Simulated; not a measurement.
# ZrS: N on a S site

What does N on a S site do to the electrons of ZrS (Fm-3m host)? The defect is relaxed in a supercell and its densities are compared with the perfect crystal's.

The COD entry's cell or inner coordinates are ideal or old and differ from later refinements, so a difference from it is no clean test against experiment.

Method: DFT PBE, scalar-relativistic, plane waves, PAW.

## 1. The starting structure

The structure is cubic, space group Fm-3m (No. 225). The conventional cell has a = 5.250 Å, b = 5.250 Å, c = 5.250 Å, α = 90.00°, β = 90.00°, γ = 90.00°. Around Zr (site symmetry m-3m) lie 6 S at 2.63 Å. 

Coordinates:

```xyz
54
Lattice="0.0000 7.8750 7.8750 7.8750 0.0000 7.8750 7.8750 7.8750 0.0000" Properties=species:S:1:pos:R:3 pbc="T T T"
Zr    0.0000    0.0000    0.0000
Zr    2.6250    2.6250    0.0000
Zr    5.2500    5.2500    0.0000
Zr    2.6250    0.0000    2.6250
Zr    5.2500    2.6250    2.6250
Zr    7.8750    5.2500    2.6250
Zr    5.2500    0.0000    5.2500
Zr    7.8750    2.6250    5.2500
Zr   10.5000    5.2500    5.2500
Zr    0.0000    2.6250    2.6250
Zr    2.6250    5.2500    2.6250
Zr    5.2500    7.8750    2.6250
Zr    2.6250    2.6250    5.2500
Zr    5.2500    5.2500    5.2500
Zr    7.8750    7.8750    5.2500
Zr    5.2500    2.6250    7.8750
Zr    7.8750    5.2500    7.8750
Zr   10.5000    7.8750    7.8750
Zr    0.0000    5.2500    5.2500
Zr    2.6250    7.8750    5.2500
Zr    5.2500   10.5000    5.2500
Zr    2.6250    5.2500    7.8750
Zr    5.2500    7.8750    7.8750
Zr    7.8750   10.5000    7.8750
Zr    5.2500    5.2500   10.5000
Zr    7.8750    7.8750   10.5000
Zr   10.5000   10.5000   10.5000
S     2.6250    2.6250    2.6250
S     5.2500    5.2500    2.6250
S     7.8750    7.8750    2.6250
S     5.2500    2.6250    5.2500
S     7.8750    5.2500    5.2500
S    10.5000    7.8750    5.2500
S     7.8750    2.6250    7.8750
S    10.5000    5.2500    7.8750
S    13.1250    7.8750    7.8750
S     2.6250    5.2500    5.2500
S     5.2500    7.8750    5.2500
S     7.8750   10.5000    5.2500
S     5.2500    5.2500    7.8750
S     7.8750    7.8750    7.8750
S    10.5000   10.5000    7.8750
S     7.8750    5.2500   10.5000
S    10.5000    7.8750   10.5000
S    13.1250   10.5000   10.5000
S     2.6250    7.8750    7.8750
S     5.2500   10.5000    7.8750
S     7.8750   13.1250    7.8750
S     5.2500    7.8750   10.5000
S     7.8750   10.5000   10.5000
S    10.5000   13.1250   10.5000
S     7.8750    7.8750   13.1250
S    10.5000   10.5000   13.1250
S    13.1250   13.1250   13.1250
```

The runs take a perfect supercell of 54 atoms; the defect goes to fractional position (0.167, 0.167, 0.167).

## 2. The perfect supercell

Contents of input.yaml:

```yaml
crystal:
  lattice:
    - [0.0, 7.875, 7.875]
    - [7.875, 0.0, 7.875]
    - [7.875, 7.875, 0.0]
  atoms:
    - { symbol: Zr, position: [0.0, 0.0, 0.0] }
    - { symbol: Zr, position: [0.0, 0.0, 0.333333] }
    - { symbol: Zr, position: [0.0, 0.0, 0.666667] }
    - { symbol: Zr, position: [0.0, 0.333333, 0.0] }
    - { symbol: Zr, position: [0.0, 0.333333, 0.333333] }
    - { symbol: Zr, position: [0.0, 0.333333, 0.666667] }
    - { symbol: Zr, position: [0.0, 0.666667, 0.0] }
    - { symbol: Zr, position: [0.0, 0.666667, 0.333333] }
    - { symbol: Zr, position: [0.0, 0.666667, 0.666667] }
    - { symbol: Zr, position: [0.333333, 0.0, 0.0] }
    - { symbol: Zr, position: [0.333333, 0.0, 0.333333] }
    - { symbol: Zr, position: [0.333333, 0.0, 0.666667] }
    - { symbol: Zr, position: [0.333333, 0.333333, 0.0] }
    - { symbol: Zr, position: [0.333333, 0.333333, 0.333333] }
    - { symbol: Zr, position: [0.333333, 0.333333, 0.666667] }
    - { symbol: Zr, position: [0.333333, 0.666667, 0.0] }
    - { symbol: Zr, position: [0.333333, 0.666667, 0.333333] }
    - { symbol: Zr, position: [0.333333, 0.666667, 0.666667] }
    - { symbol: Zr, position: [0.666667, 0.0, 0.0] }
    - { symbol: Zr, position: [0.666667, 0.0, 0.333333] }
    - { symbol: Zr, position: [0.666667, 0.0, 0.666667] }
    - { symbol: Zr, position: [0.666667, 0.333333, 0.0] }
    - { symbol: Zr, position: [0.666667, 0.333333, 0.333333] }
    - { symbol: Zr, position: [0.666667, 0.333333, 0.666667] }
    - { symbol: Zr, position: [0.666667, 0.666667, 0.0] }
    - { symbol: Zr, position: [0.666667, 0.666667, 0.333333] }
    - { symbol: Zr, position: [0.666667, 0.666667, 0.666667] }
    - { symbol: S, position: [0.166667, 0.166667, 0.166667] }
    - { symbol: S, position: [0.166667, 0.166667, 0.5] }
    - { symbol: S, position: [0.166667, 0.166667, 0.833333] }
    - { symbol: S, position: [0.166667, 0.5, 0.166667] }
    - { symbol: S, position: [0.166667, 0.5, 0.5] }
    - { symbol: S, position: [0.166667, 0.5, 0.833333] }
    - { symbol: S, position: [0.166667, 0.833333, 0.166667] }
    - { symbol: S, position: [0.166667, 0.833333, 0.5] }
    - { symbol: S, position: [0.166667, 0.833333, 0.833333] }
    - { symbol: S, position: [0.5, 0.166667, 0.166667] }
    - { symbol: S, position: [0.5, 0.166667, 0.5] }
    - { symbol: S, position: [0.5, 0.166667, 0.833333] }
    - { symbol: S, position: [0.5, 0.5, 0.166667] }
    - { symbol: S, position: [0.5, 0.5, 0.5] }
    - { symbol: S, position: [0.5, 0.5, 0.833333] }
    - { symbol: S, position: [0.5, 0.833333, 0.166667] }
    - { symbol: S, position: [0.5, 0.833333, 0.5] }
    - { symbol: S, position: [0.5, 0.833333, 0.833333] }
    - { symbol: S, position: [0.833333, 0.166667, 0.166667] }
    - { symbol: S, position: [0.833333, 0.166667, 0.5] }
    - { symbol: S, position: [0.833333, 0.166667, 0.833333] }
    - { symbol: S, position: [0.833333, 0.5, 0.166667] }
    - { symbol: S, position: [0.833333, 0.5, 0.5] }
    - { symbol: S, position: [0.833333, 0.5, 0.833333] }
    - { symbol: S, position: [0.833333, 0.833333, 0.166667] }
    - { symbol: S, position: [0.833333, 0.833333, 0.5] }
    - { symbol: S, position: [0.833333, 0.833333, 0.833333] }
basis:
  ecutwfc: 420
  fft_grid_basis: typed
kpoints:
  mp_grid: { grid: [1, 1, 1] }
hamiltonian:
  xc: pbe
  pseudopotentials: { kind: paw }
scf:
  occupations: { method: gaussian, width: 0.05 }
output:
  forces: true
  stress: false
  eigenvalues: true
  bader: false
  write_density: true
  volumetric_format: npy
```

Command:

```
> dft run input.yaml --threads 8 --pin off --max-ram 16384MiB --backend cpu --events-out ev --progress --plain --runs-dir out
```

Output, cut to the lines that bear on the results:

```text
Warning: the atoms were moved onto the symmetric positions of the space group found under crystal.symmetry.tolerance 1.0e-5 (fractional; no operation is sought that the atoms, as they stand in a round, miss by more than twice it, and no atom is moved by as much as it), and the run uses [...]
Warning: RAYON_NUM_THREADS=8 ignored (pool sized by the plan → 8); use --threads N
[...]
Pseudopotentials: kind: paw
Pseudopotential: Zr, paw, valence charge 12, recommended cutoff 420 eV (normal), Zr.paw
Pseudopotential: S, paw, valence charge 6, recommended cutoff 420 eV (normal), S.paw
Functional definition: PBE
[...]
Crystal: 54 atoms, lattice volume = 976.746 Å³
Basis set: ecut = 420 eV, 19195 PW (Γ), exchange–correlation on 150×150×150 points (8 copies of the dense FFT grid, shifted against one another)
[...]
SCF iter   1: F=—  HF=-137389.181932 eV  |F-HF|=—  |Δ(HF+E_count)|=         —  Δρ=4.36e-3  dr2=3.18e-1  ethr=1.77e-3  ⟨swp⟩=7.0  Hψ=1117  notcnv=0
[...]
SCF iter   6: F=-137389.064941 eV  HF=-137389.064941 eV  |F-HF|=5.76e-9  |Δ(HF+E_count)|=   4.58e-7  Δρ=1.89e-6  dr2=2.78e-8  ethr=2.06e-11  ⟨swp⟩=10.0  Hψ=1219  notcnv=0
[...]
SCF converged after 6 iterations
Free energy (F): -137389.064941 eV
[...]
E sigma→0 (E₀):  -137388.943568 eV
Entropy (-TS):   -0.242746 eV (-4.495 meV/atom)
Fermi energy:    14.652908 eV
[...]
--- Forces (eV/Å), atoms counted from 1 ---
  atom   1  Zr    -0.00000000     0.00000000     0.00000000
  atom   2  Zr    -0.00000000     0.00000000     0.00000000
  atom   3  Zr     0.00000000     0.00000000    -0.00000000
  atom   4  Zr    -0.00000000     0.00000000    -0.00000000
  atom   5  Zr    -0.00000000     0.00000000    -0.00000000
  atom   6  Zr    -0.00000000     0.00000000    -0.00000000
  atom   7  Zr    -0.00000000     0.00000000     0.00000000
  atom   8  Zr    -0.00000000     0.00000000     0.00000000
[...]
--- Band table (eV) ---
[...]
```

It took 2.2 s on 8 threads of Intel Xeon 6975P-C (Granite Rapids), shared host; peak memory 1.2 GiB.

[end of part 1 of 4]
